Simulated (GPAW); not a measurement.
# BiTe (Fm-3m) in GPAW: further runs

The runs below take BiTe through relaxation of cell and atoms, with PBE.

All numbers are computed with GPAW 26.7.0; they aren't measurements. Logs are shortened: lines on timing, memory, paths and dates and some standing lists are left out, and cuts for length are marked. The log counts tension as positive stress, the text compression.

### Step 1. Starting point

It takes space group Fm-3m (No. 225, cubic). The conventional cell has a = 6.470 Å, b = 6.470 Å, c = 6.470 Å, α = 90.00°, β = 90.00°, γ = 90.00°. Bi (site symmetry m-3m) has 6 Te at 3.23 Å as nearest neighbours. Te (site symmetry m-3m) is surrounded by 6 Bi at 3.23 Å.

### Step 2. Relaxation of cell and atoms, PBE

run.py

```python
from ase.filters import FrechetCellFilter
from ase.io import read, write
from ase.optimize import BFGS
from gpaw import GPAW, PW

atoms = read('BiTe.xyz')

calc = GPAW(mode=PW(600),
            xc='PBE',
            kpts={'size': (7, 7, 7), 'gamma': True},
            occupations={'name': 'fermi-dirac', 'width': 0.05},
            nbands=20,
            convergence={'density': 1e-05, 'forces': 0.0001},
            maxiter=150,
            txt='gpaw.txt')
atoms.calc = calc
opt = BFGS(FrechetCellFilter(atoms), trajectory='relax.traj', logfile='-')
done = opt.run(fmax=0.02, steps=60)
calc.write('gs.gpw')
write('result.traj', atoms)
print('Converged:', done)
print('Cell:', atoms.cell.cellpar().round(4))
print('Volume:', round(atoms.get_volume(), 4))
print(atoms.get_scaled_positions().round(5))
```

BiTe.xyz

```xyz
2
Lattice="0.0000000000 3.2350000000 3.2350000000 3.2350000000 0.0000000000 3.2350000000 3.2350000000 3.2350000000 0.0000000000" Properties=species:S:1:pos:R:3 pbc="T T T"
Bi     0.0000000000      0.0000000000      0.0000000000
Te     3.2350000000      3.2350000000      3.2350000000
```

Potentials or basis: GPAW PAW data sets (gpaw-data 1.2.1), pw.

Started as:

```bash
$ OMP_NUM_THREADS=1 python run.py
```

gpaw.txt:

```text
__  _  _
 | _ |_)|_||  |
 |__||  | ||/\| - 26.7.0

Input parameters:
  mode=PW(ecut=600.0),
  convergence={'density': 1e-05, 'forces': 0.0001},
  kpts=MonkhorstPack(size=(7, 7, 7), gamma=True),
  maxiter=150,
  nbands=20,
  occupations=Occupations(name='fermi-dirac', width=0.05),
  xc=XC(name='PBE')

Diagonalizing LCAO Hamiltonian
Converting LCAO to pw mode

                 Te

       Bi

Atoms  # Å, Bohr magnetons
|   | symbol |        x |        y |        z |    initial magnetic moments |
|---|--------|----------|----------|----------|-----------------------------|
| 0 |     Bi | 0.000000 | 0.000000 | 0.000000 | ( 0.0000,  0.0000,  0.0000) |
| 1 |     Te | 3.235000 | 3.235000 | 3.235000 | ( 0.0000,  0.0000,  0.0000) |

Unit cell  # Å
| periodic |        x |        y |        z |  lengths |    angles |
|----------|----------|----------|----------|----------|-----------|
|      yes | 0.000000 | 3.235000 | 3.235000 | 4.574981 | 60.000000 |
|      yes | 3.235000 | 0.000000 | 3.235000 | 4.574981 | 60.000000 |
|      yes | 3.235000 | 3.235000 | 0.000000 | 4.574981 | 60.000000 |

Number of symmetries: 48
Symmetry operations  # r_c * U_cc + t_c -> r_c
|    | kind |            matrix            |
|----|------|------------------------------|
|  0 |  σ   |  1, 0, 0,  1, 0,-1,  1,-1, 0 |
|  1 |  C2  |  1, 0, 0,  1,-1, 0,  1, 0,-1 |
|  2 |  E   |  1, 0, 0,  0, 1, 0,  0, 0, 1 |
|  3 |  σ   |  1, 0, 0,  0, 0, 1,  0, 1, 0 |
|  4 |  C4  |  1, 0,-1,  1, 0, 0,  1,-1, 0 |
|  5 |  S6  |  1, 0,-1,  1,-1, 0,  1, 0, 0 |
|  6 |  σ   |  1, 0,-1,  0, 1,-1,  0, 0,-1 |
|  7 |  C3  |  1, 0,-1,  0, 0,-1,  0, 1,-1 |
|  8 |  S6  |  1,-1, 0,  1, 0, 0,  1, 0,-1 |
|  9 |  C4  |  1,-1, 0,  1, 0,-1,  1, 0, 0 |
| 10 |  C3  |  1,-1, 0,  0,-1, 1,  0,-1, 0 |
| 11 |  σ   |  1,-1, 0,  0,-1, 0,  0,-1, 1 |
| 12 |  σ   |  0, 1, 0,  1, 0, 0,  0, 0, 1 |
| 13 |  C4  |  0, 1, 0,  0, 1,-1, -1, 1, 0 |
| 14 |  C3  |  0, 1, 0,  0, 0, 1,  1, 0, 0 |
| 15 |  S6  |  0, 1, 0, -1, 1, 0,  0, 1,-1 |
| 16 |  C2  |  0, 1,-1,  1, 0,-1,  0, 0,-1 |
| 17 |  σ   |  0, 1,-1,  0, 1, 0, -1, 1, 0 |
| 18 |  S4  |  0, 1,-1,  0, 0,-1,  1, 0,-1 |
| 19 |  C4  |  0, 1,-1, -1, 1, 0,  0, 1, 0 |
| 20 |  C3  |  0, 0, 1,  1, 0, 0,  0, 1, 0 |
| 21 |  σ   |  0, 0, 1,  0, 1, 0,  1, 0, 0 |
| 22 |  S6  |  0, 0, 1,  0,-1, 1, -1, 0, 1 |
| 23 |  C4  |  0, 0, 1, -1, 0, 1,  0,-1, 1 |
| 24 |  S4  |  0, 0,-1,  1, 0,-1,  0, 1,-1 |
| 25 |  C3  |  0, 0,-1,  0, 1,-1,  1, 0,-1 |
| 26 |  C2  |  0, 0,-1,  0,-1, 0, -1, 0, 0 |
| 27 |  S6  |  0, 0,-1, -1, 0, 0,  0,-1, 0 |
| 28 |  S4  |  0,-1, 1,  1,-1, 0,  0,-1, 0 |
| 29 |  C4  |  0,-1, 1,  0, 0, 1, -1, 0, 1 |
| 30 |  C2  |  0,-1, 1,  0,-1, 0,  1,-1, 0 |
| 31 |  σ   |  0,-1, 1, -1, 0, 1,  0, 0, 1 |
| 32 |  C3  |  0,-1, 0,  1,-1, 0,  0,-1, 1 |
| 33 |  S6  |  0,-1, 0,  0, 0,-1, -1, 0, 0 |
[... 184 lines left out ...]
|        ... |               |           |
|          2 |       -16.917 |     2.000 |
|          3 |       -16.917 |     2.000 |
|          4 |       -16.917 |     2.000 |
|          5 |        -7.049 |     2.000 |
|          6 |        -1.603 |     2.000 |
|          7 |         3.859 |     2.000 |
[... 8 lines left out ...]
|         16 |        12.580 |     0.000 |
|         17 |        12.991 |     0.000 |
|        ... |               |           |
|         19 |        13.103 |     0.000 |

No gap
No difference between direct/indirect transitions

Stress tensor  # eV/Ang^3
|         x |         y |         z |
|-----------|-----------|-----------|
| -0.004396 | -0.000000 |  0.000000 |
| -0.000000 | -0.004396 |  0.000000 |
|  0.000000 |  0.000000 | -0.004396 |

Forces  # eV/Ang
|       x |        y |        z |
|---------|----------|----------|
| 0.00000 |  0.00000 | -0.00000 |  # Bi   0
| 0.00000 | -0.00000 | -0.00000 |  # Te   1

Interpolating wave functions to new cell

                 Te

       Bi

Atoms  # Å, Bohr magnetons
|   | symbol |        x |        y |         z |    initial magnetic moments |
|---|--------|----------|----------|-----------|-----------------------------|
| 0 |     Bi | 0.000000 | 0.000000 | -0.000000 | ( 0.0000,  0.0000,  0.0000) |
| 1 |     Te | 3.238441 | 3.238441 |  3.238441 | ( 0.0000,  0.0000,  0.0000) |

Unit cell  # Å
| periodic |        x |        y |         z |  lengths |    angles |
|----------|----------|----------|-----------|----------|-----------|
|      yes | 0.000000 | 3.238441 |  3.238441 | 4.579847 | 60.000000 |
|      yes | 3.238441 | 0.000000 |  3.238441 | 4.579847 | 60.000000 |
|      yes | 3.238441 | 3.238441 | -0.000000 | 4.579847 | 60.000000 |

Number of symmetries: 48
Symmetry operations  # r_c * U_cc + t_c -> r_c
|    | kind |            matrix            |
|----|------|------------------------------|
|  0 |  σ   |  1, 0, 0,  1, 0,-1,  1,-1, 0 |
|  1 |  C2  |  1, 0, 0,  1,-1, 0,  1, 0,-1 |
|  2 |  E   |  1, 0, 0,  0, 1, 0,  0, 0, 1 |
|  3 |  σ   |  1, 0, 0,  0, 0, 1,  0, 1, 0 |
|  4 |  C4  |  1, 0,-1,  1, 0, 0,  1,-1, 0 |
|  5 |  S6  |  1, 0,-1,  1,-1, 0,  1, 0, 0 |
|  6 |  σ   |  1, 0,-1,  0, 1,-1,  0, 0,-1 |
|  7 |  C3  |  1, 0,-1,  0, 0,-1,  0, 1,-1 |
|  8 |  S6  |  1,-1, 0,  1, 0, 0,  1, 0,-1 |
|  9 |  C4  |  1,-1, 0,  1, 0,-1,  1, 0, 0 |
| 10 |  C3  |  1,-1, 0,  0,-1, 1,  0,-1, 0 |
| 11 |  σ   |  1,-1, 0,  0,-1, 0,  0,-1, 1 |
| 12 |  σ   |  0, 1, 0,  1, 0, 0,  0, 0, 1 |
| 13 |  C4  |  0, 1, 0,  0, 1,-1, -1, 1, 0 |
| 14 |  C3  |  0, 1, 0,  0, 0, 1,  1, 0, 0 |
| 15 |  S6  |  0, 1, 0, -1, 1, 0,  0, 1,-1 |
| 16 |  C2  |  0, 1,-1,  1, 0,-1,  0, 0,-1 |
| 17 |  σ   |  0, 1,-1,  0, 1, 0, -1, 1, 0 |
| 18 |  S4  |  0, 1,-1,  0, 0,-1,  1, 0,-1 |
| 19 |  C4  |  0, 1,-1, -1, 1, 0,  0, 1, 0 |
| 20 |  C3  |  0, 0, 1,  1, 0, 0,  0, 1, 0 |
| 21 |  σ   |  0, 0, 1,  0, 1, 0,  1, 0, 0 |
| 22 |  S6  |  0, 0, 1,  0,-1, 1, -1, 0, 1 |
| 23 |  C4  |  0, 0, 1, -1, 0, 1,  0,-1, 1 |
| 24 |  S4  |  0, 0,-1,  1, 0,-1,  0, 1,-1 |
| 25 |  C3  |  0, 0,-1,  0, 1,-1,  1, 0,-1 |
| 26 |  C2  |  0, 0,-1,  0,-1, 0, -1, 0, 0 |
| 27 |  S6  |  0, 0,-1, -1, 0, 0,  0,-1, 0 |
| 28 |  S4  |  0,-1, 1,  1,-1, 0,  0,-1, 0 |
| 29 |  C4  |  0,-1, 1,  0, 0, 1, -1, 0, 1 |
| 30 |  C2  |  0,-1, 1,  0,-1, 0,  1,-1, 0 |
| 31 |  σ   |  0,-1, 1, -1, 0, 1,  0, 0, 1 |
| 32 |  C3  |  0,-1, 0,  1,-1, 0,  0,-1, 1 |
| 33 |  S6  |  0,-1, 0,  0, 0,-1, -1, 0, 0 |
[... 183 lines left out ...]
|        ... |               |           |
|          2 |       -16.954 |     2.000 |
|          3 |       -16.954 |     2.000 |
|          4 |       -16.954 |     2.000 |
|          5 |        -7.065 |     2.000 |
|          6 |        -1.652 |     2.000 |
|          7 |         3.830 |     2.000 |
[... 8 lines left out ...]
|         16 |        12.527 |     0.000 |
|         17 |        12.962 |     0.000 |
|        ... |               |           |
|         19 |        13.062 |     0.000 |

No gap
No difference between direct/indirect transitions

Stress tensor  # eV/Ang^3
|         x |         y |         z |
|-----------|-----------|-----------|
| -0.003411 |  0.000000 |  0.000000 |
|  0.000000 | -0.003411 | -0.000000 |
|  0.000000 | -0.000000 | -0.003411 |

Forces  # eV/Ang
|       x |       y |       z |
|---------|---------|---------|
| 0.00000 | 0.00000 | 0.00000 |  # Bi   0
| 0.00000 | 0.00000 | 0.00000 |  # Te   1

Interpolating wave functions to new cell

                 Te

       Bi

Atoms  # Å, Bohr magnetons
|   | symbol |        x |        y |         z |    initial magnetic moments |
|---|--------|----------|----------|-----------|-----------------------------|
| 0 |     Bi | 0.000000 | 0.000000 | -0.000000 | ( 0.0000,  0.0000,  0.0000) |
| 1 |     Te | 3.250559 | 3.250559 |  3.250559 | ( 0.0000,  0.0000,  0.0000) |

Unit cell  # Å
| periodic |        x |         y |        z |  lengths |    angles |
|----------|----------|-----------|----------|----------|-----------|
|      yes | 0.000000 |  3.250559 | 3.250559 | 4.596985 | 60.000000 |
|      yes | 3.250559 | -0.000000 | 3.250559 | 4.596985 | 60.000000 |
|      yes | 3.250559 |  3.250559 | 0.000000 | 4.596985 | 60.000000 |

Number of symmetries: 48
Symmetry operations  # r_c * U_cc + t_c -> r_c
|    | kind |            matrix            |
|----|------|------------------------------|
|  0 |  σ   |  1, 0, 0,  1, 0,-1,  1,-1, 0 |
|  1 |  C2  |  1, 0, 0,  1,-1, 0,  1, 0,-1 |
|  2 |  E   |  1, 0, 0,  0, 1, 0,  0, 0, 1 |
|  3 |  σ   |  1, 0, 0,  0, 0, 1,  0, 1, 0 |
|  4 |  C4  |  1, 0,-1,  1, 0, 0,  1,-1, 0 |
|  5 |  S6  |  1, 0,-1,  1,-1, 0,  1, 0, 0 |
|  6 |  σ   |  1, 0,-1,  0, 1,-1,  0, 0,-1 |
|  7 |  C3  |  1, 0,-1,  0, 0,-1,  0, 1,-1 |
|  8 |  S6  |  1,-1, 0,  1, 0, 0,  1, 0,-1 |
|  9 |  C4  |  1,-1, 0,  1, 0,-1,  1, 0, 0 |
| 10 |  C3  |  1,-1, 0,  0,-1, 1,  0,-1, 0 |
| 11 |  σ   |  1,-1, 0,  0,-1, 0,  0,-1, 1 |
| 12 |  σ   |  0, 1, 0,  1, 0, 0,  0, 0, 1 |
| 13 |  C4  |  0, 1, 0,  0, 1,-1, -1, 1, 0 |
| 14 |  C3  |  0, 1, 0,  0, 0, 1,  1, 0, 0 |
| 15 |  S6  |  0, 1, 0, -1, 1, 0,  0, 1,-1 |
| 16 |  C2  |  0, 1,-1,  1, 0,-1,  0, 0,-1 |
| 17 |  σ   |  0, 1,-1,  0, 1, 0, -1, 1, 0 |
| 18 |  S4  |  0, 1,-1,  0, 0,-1,  1, 0,-1 |
| 19 |  C4  |  0, 1,-1, -1, 1, 0,  0, 1, 0 |
| 20 |  C3  |  0, 0, 1,  1, 0, 0,  0, 1, 0 |
| 21 |  σ   |  0, 0, 1,  0, 1, 0,  1, 0, 0 |
| 22 |  S6  |  0, 0, 1,  0,-1, 1, -1, 0, 1 |
| 23 |  C4  |  0, 0, 1, -1, 0, 1,  0,-1, 1 |
| 24 |  S4  |  0, 0,-1,  1, 0,-1,  0, 1,-1 |
| 25 |  C3  |  0, 0,-1,  0, 1,-1,  1, 0,-1 |
| 26 |  C2  |  0, 0,-1,  0,-1, 0, -1, 0, 0 |
| 27 |  S6  |  0, 0,-1, -1, 0, 0,  0,-1, 0 |
| 28 |  S4  |  0,-1, 1,  1,-1, 0,  0,-1, 0 |
| 29 |  C4  |  0,-1, 1,  0, 0, 1, -1, 0, 1 |
| 30 |  C2  |  0,-1, 1,  0,-1, 0,  1,-1, 0 |
| 31 |  σ   |  0,-1, 1, -1, 0, 1,  0, 0, 1 |
| 32 |  C3  |  0,-1, 0,  1,-1, 0,  0,-1, 1 |
| 33 |  S6  |  0,-1, 0,  0, 0,-1, -1, 0, 0 |
[... 183 lines left out ...]
|        ... |               |           |
|          2 |       -17.083 |     2.000 |
|          3 |       -17.083 |     2.000 |
|          4 |       -17.083 |     2.000 |
|          5 |        -7.120 |     2.000 |
|          6 |        -1.826 |     2.000 |
|          7 |         3.727 |     2.000 |
[... 8 lines left out ...]
|         16 |        12.341 |     0.000 |
|         17 |        12.859 |     0.000 |
|        ... |               |           |
|         19 |        12.920 |     0.000 |

No gap
No difference between direct/indirect transitions

Stress tensor  # eV/Ang^3
|         x |         y |         z |
|-----------|-----------|-----------|
| -0.000061 | -0.000000 | -0.000000 |
| -0.000000 | -0.000061 |  0.000000 |
| -0.000000 |  0.000000 | -0.000061 |

Forces  # eV/Ang
|       x |        y |        z |
|---------|----------|----------|
| 0.00000 |  0.00000 | -0.00000 |  # Bi   0
| 0.00000 | -0.00000 |  0.00000 |  # Te   1

# Writing to gs.gpw (mode='')
```

Run time: 44 s. Hardware: 1 thread of Arm Neoverse V2, shared host; peak memory 0.2 GiB.

Results:

| Item | Value |
| --- | --- |
| Free energy | -8.0078 eV |
| Relaxed volume | 34.35 Å³/atom |
| Relaxed cell | a = 4.597 Å, b = 4.597 Å, c = 4.597 Å, α = 60.00°, β = 60.00°, γ = 60.00° |
| Space group after relaxing (to 0.05 Å) | Fm-3m (No. 225) |
| Energy gained by relaxing | 1.2 meV/atom |
| Ionic steps | 3 |
| Pressure after relaxing | 0.0 GPa |
| Band gap on the k mesh | none (metal or under the smearing width) |

The path:
| step | energy change (eV) | largest force (eV/Å) | pressure (GPa) | volume (Å³) |
| --- | --- | --- | --- | --- |
| 1 | 0.0000 | 0.0000 | 0.70 | 67.71 |
| 2 | -0.0009 | 0.0000 | 0.55 | 67.93 |
| 3 | -0.0024 | 0.0000 | 0.01 | 68.69 |

Final structure:
```xyz
2
Lattice="0.0000 3.2506 3.2506 3.2506 0.0000 3.2506 3.2506 3.2506 0.0000" Properties=species:S:1:pos:R:3 pbc="T T T"
Bi    0.0000    0.0000    0.0000
Te    3.2506    3.2506    3.2506
```

Levels at points of the mesh, in eV from the Fermi level:
| k point | band 7 | band 8 | band 9 | band 10 | band 11 | band 12 | band 13 | band 14 |
| --- | --- | --- | --- | --- | --- | --- | --- | --- |
| (0.00, 0.00, 0.00) | -8.10 | -2.54 | -2.54 | -2.54 | 2.09 | 2.09 | 2.09 | 4.67 |

Caveat: the real-space grid changes only in steps as the cell moves; spin-orbit coupling is left out, which moves the levels of the heavy elements.

### Step 3. Relaxation of cell and atoms, PBE, target pressure 2 GPa, at which the enthalpy is minimised

Changes to run.py since step 2:

```diff
@@ -3,5 +3,6 @@
 from ase.optimize import BFGS
+from ase.units import GPa
 from gpaw import GPAW, PW
 
-atoms = read('BiTe.xyz')
+atoms = read('POSCAR')
 
@@ -16,3 +17,3 @@
 atoms.calc = calc
-opt = BFGS(FrechetCellFilter(atoms), trajectory='relax.traj', logfile='-')
+opt = BFGS(FrechetCellFilter(atoms, scalar_pressure=2 * GPa), trajectory='relax.traj', logfile='-')
 done = opt.run(fmax=0.02, steps=60)
```

POSCAR

```
BiTe
1.0
    0.0000000000      3.2350000000      3.2350000000
    3.2350000000      0.0000000000      3.2350000000
    3.2350000000      3.2350000000      0.0000000000
Bi Te
1 1
Direct
    0.0000000000      0.0000000000      0.0000000000
    0.5000000000      0.5000000000      0.5000000000
```

Potentials or basis: GPAW PAW data sets (gpaw-data 1.2.1), pw.

Started as:

```bash
$ OMP_NUM_THREADS=1 python run.py
```

Run time: 46 s. Hardware: 1 thread of Arm Neoverse V2, shared host; peak memory 0.2 GiB.

The run converged. Its results:

| Item | Value |
| --- | --- |
| Free energy | -7.9911 eV |
| Relaxed volume | 33.01 Å³/atom |
| Relaxed cell | a = 4.537 Å, b = 4.537 Å, c = 4.537 Å, α = 60.00°, β = 60.00°, γ = 60.00° |
| Space group after relaxing (to 0.05 Å) | Fm-3m (No. 225) |
| Energy change on relaxing (the enthalpy is what falls) | +7.2 meV/atom |
| Ionic steps | 3 |
| Pressure after relaxing | 2.0 GPa |
| Band gap on the k mesh | none (metal or under the smearing width) |

Step by step:
| step | energy change (eV) | largest force (eV/Å) | pressure (GPa) | volume (Å³) |
| --- | --- | --- | --- | --- |
| 1 | 0.0000 | 0.0000 | 0.70 | 67.71 |
| 2 | 0.0022 | 0.0000 | 1.00 | 67.31 |
| 3 | 0.0145 | 0.0000 | 2.03 | 66.03 |

Final structure:
```
CELL_PARAMETERS angstrom
0.00000 3.20794 3.20794
3.20794 0.00000 3.20794
3.20794 3.20794 0.00000
ATOMIC_POSITIONS crystal
Bi 0.00000 0.00000 0.00000
Te 0.50000 0.50000 0.50000
```

Levels at points of the mesh, in eV from the Fermi level:
| k point | band 8 | band 9 | band 10 | band 11 | band 12 | band 13 |
| --- | --- | --- | --- | --- | --- | --- |
| (0.00, 0.00, 0.00) | -2.66 | -2.66 | -2.66 | 2.16 | 2.16 | 2.16 |

Caveat: the real-space grid changes only in steps as the cell moves; spin-orbit coupling is left out, which moves the levels of the heavy elements.

### Step 4. Relaxation of cell and atoms, PBE, target pressure 5 GPa, at which the enthalpy is minimised

Changes to run.py since step 3:

```diff
@@ -1,3 +1,4 @@
+from ase import Atoms
 from ase.filters import FrechetCellFilter
-from ase.io import read, write
+from ase.io import write
 from ase.optimize import BFGS
@@ -6,3 +7,9 @@
 
-atoms = read('POSCAR')
+atoms = Atoms(['Bi', 'Te'],
+              cell=[[0.0, 3.235, 3.235],
+                    [3.235, 0.0, 3.235],
+                    [3.235, 3.235, 0.0]],
+              scaled_positions=[[0.0, 0.0, 0.0],
+                                [0.5, 0.5, 0.5]],
+              pbc=True)
 
@@ -17,3 +24,3 @@
 atoms.calc = calc
-opt = BFGS(FrechetCellFilter(atoms, scalar_pressure=2 * GPa), trajectory='relax.traj', logfile='-')
+opt = BFGS(FrechetCellFilter(atoms, scalar_pressure=5 * GPa), trajectory='relax.traj', logfile='-')
 done = opt.run(fmax=0.02, steps=60)
```

Started as:

```bash
$ OMP_NUM_THREADS=1 python run.py
```

It took 60 s on 1 thread of Arm Neoverse V2, shared host; peak memory 0.22 GiB.

It converged, with:

```
Free energy                                            : -7.9242 eV
Relaxed volume                                         : 31.47 Å³/atom
Relaxed cell                                           : a = 4.465 Å, b = 4.465 Å, c = 4.465 Å, α = 60.00°, β = 60.00°, γ = 60.00°
Space group after relaxing (to 0.05 Å)                 : Fm-3m (No. 225)
Energy change on relaxing (the enthalpy is what falls) : +40.6 meV/atom
Ionic steps                                            : 4
Pressure after relaxing                                : 5.0 GPa
Band gap on the k mesh                                 : none (metal or under the smearing width)
```

The path:
| step | energy change (eV) | largest force (eV/Å) | pressure (GPa) | volume (Å³) |
| --- | --- | --- | --- | --- |
| 1 | 0.0000 | 0.0000 | 0.70 | 67.71 |
| 2 | 0.0100 | 0.0000 | 1.71 | 66.41 |
| 3 | 0.0904 | 0.0000 | 5.30 | 62.64 |
| 4 | 0.0811 | 0.0000 | 4.98 | 62.93 |

Final structure:
```
CELL_PARAMETERS angstrom
0.00000 3.15702 3.15702
3.15702 0.00000 3.15702
3.15702 3.15702 0.00000
ATOMIC_POSITIONS crystal
Bi 0.00000 0.00000 0.00000
Te 0.50000 0.50000 0.50000
```

Levels at points of the mesh, in eV from the Fermi level:
| k point | band 7 | band 8 | band 9 | band 10 | band 11 | band 12 | band 13 | band 14 |
| --- | --- | --- | --- | --- | --- | --- | --- | --- |
| (0.00, 0.00, 0.00) | -7.78 | -2.81 | -2.81 | -2.81 | 2.25 | 2.25 | 2.25 | 4.50 |

Caveat: the real-space grid changes only in steps as the cell moves; spin-orbit coupling is left out, which moves the levels of the heavy elements.

### Step 5. Relaxation of cell and atoms, PBE, target pressure 10 GPa, at which the enthalpy is minimised

Changes to run.py since step 4:

```diff
@@ -24,3 +24,3 @@
 atoms.calc = calc
-opt = BFGS(FrechetCellFilter(atoms, scalar_pressure=5 * GPa), trajectory='relax.traj', logfile='-')
+opt = BFGS(FrechetCellFilter(atoms, scalar_pressure=10 * GPa), trajectory='relax.traj', logfile='-')
 done = opt.run(fmax=0.02, steps=60)
```

Started as:

```bash
$ OMP_NUM_THREADS=1 python run.py
```

It took 54 s on 1 thread of Arm Neoverse V2, shared host; peak memory 0.21 GiB.

It converged, with:

| Item | Value |
| --- | --- |
| Free energy | -7.7467 eV |
| Relaxed volume | 29.52 Å³/atom |
| Relaxed cell | a = 4.371 Å, b = 4.371 Å, c = 4.371 Å, α = 60.00°, β = 60.00°, γ = 60.00° |
| Space group after relaxing (to 0.05 Å) | Fm-3m (No. 225) |
| Energy change on relaxing (the enthalpy is what falls) | +128.9 meV/atom |
| Ionic steps | 4 |
| Pressure after relaxing | 9.9 GPa |
| Band gap on the k mesh | none (metal or under the smearing width) |

Step by step:
```csv
step,energy change (eV),largest force (eV/Å),pressure (GPa),volume (Å³)
1,0.0000,0.0000,0.70,67.71
2,0.0319,0.0000,3.00,64.92
3,0.3129,0.0000,11.18,58.21
4,0.2577,0.0000,9.90,59.05
```

Final structure:
```
CELL_PARAMETERS angstrom
0.00000 3.09072 3.09072
3.09072 0.00000 3.09072
3.09072 3.09072 0.00000
ATOMIC_POSITIONS crystal
Bi 0.00000 0.00000 0.00000
Te 0.50000 0.50000 0.50000
```

Levels at points of the mesh, in eV from the Fermi level:
```csv
k point,band 6,band 7,band 8,band 9,band 10,band 11,band 12,band 13,band 14,band 15
"(0.00, 0.00, 0.00)",-14.59,-7.53,-3.03,-3.03,-3.03,2.35,2.35,2.35,4.37,4.37
```

Caveat: the real-space grid changes only in steps as the cell moves; spin-orbit coupling is left out, which moves the levels of the heavy elements.

### Step 6. Summary

```csv
cell,target pressure,gap on the mesh (eV),pressure (GPa)
relaxed,-,none,0.0
relaxed to 2 GPa,2 GPa,none,2.0
relaxed to 5 GPa,5 GPa,none,5.0
relaxed to 10 GPa,10 GPa,none,9.9
```

Alike in all rows: task relaxation of cell and atoms; level PBE; potentials or basis GPAW PAW data sets (gpaw-data 1.2.1), pw; no spin polarisation; k mesh 7 × 7 × 7; cutoff (eV) 600; smearing fermi-dirac 0.05 eV.

Caveats: the real-space grid changes only in steps as the cell moves; spin-orbit coupling is left out, which moves the levels of the heavy elements.

Total energies depend on the potentials used, so only differences within one code and one set of settings carry meaning.
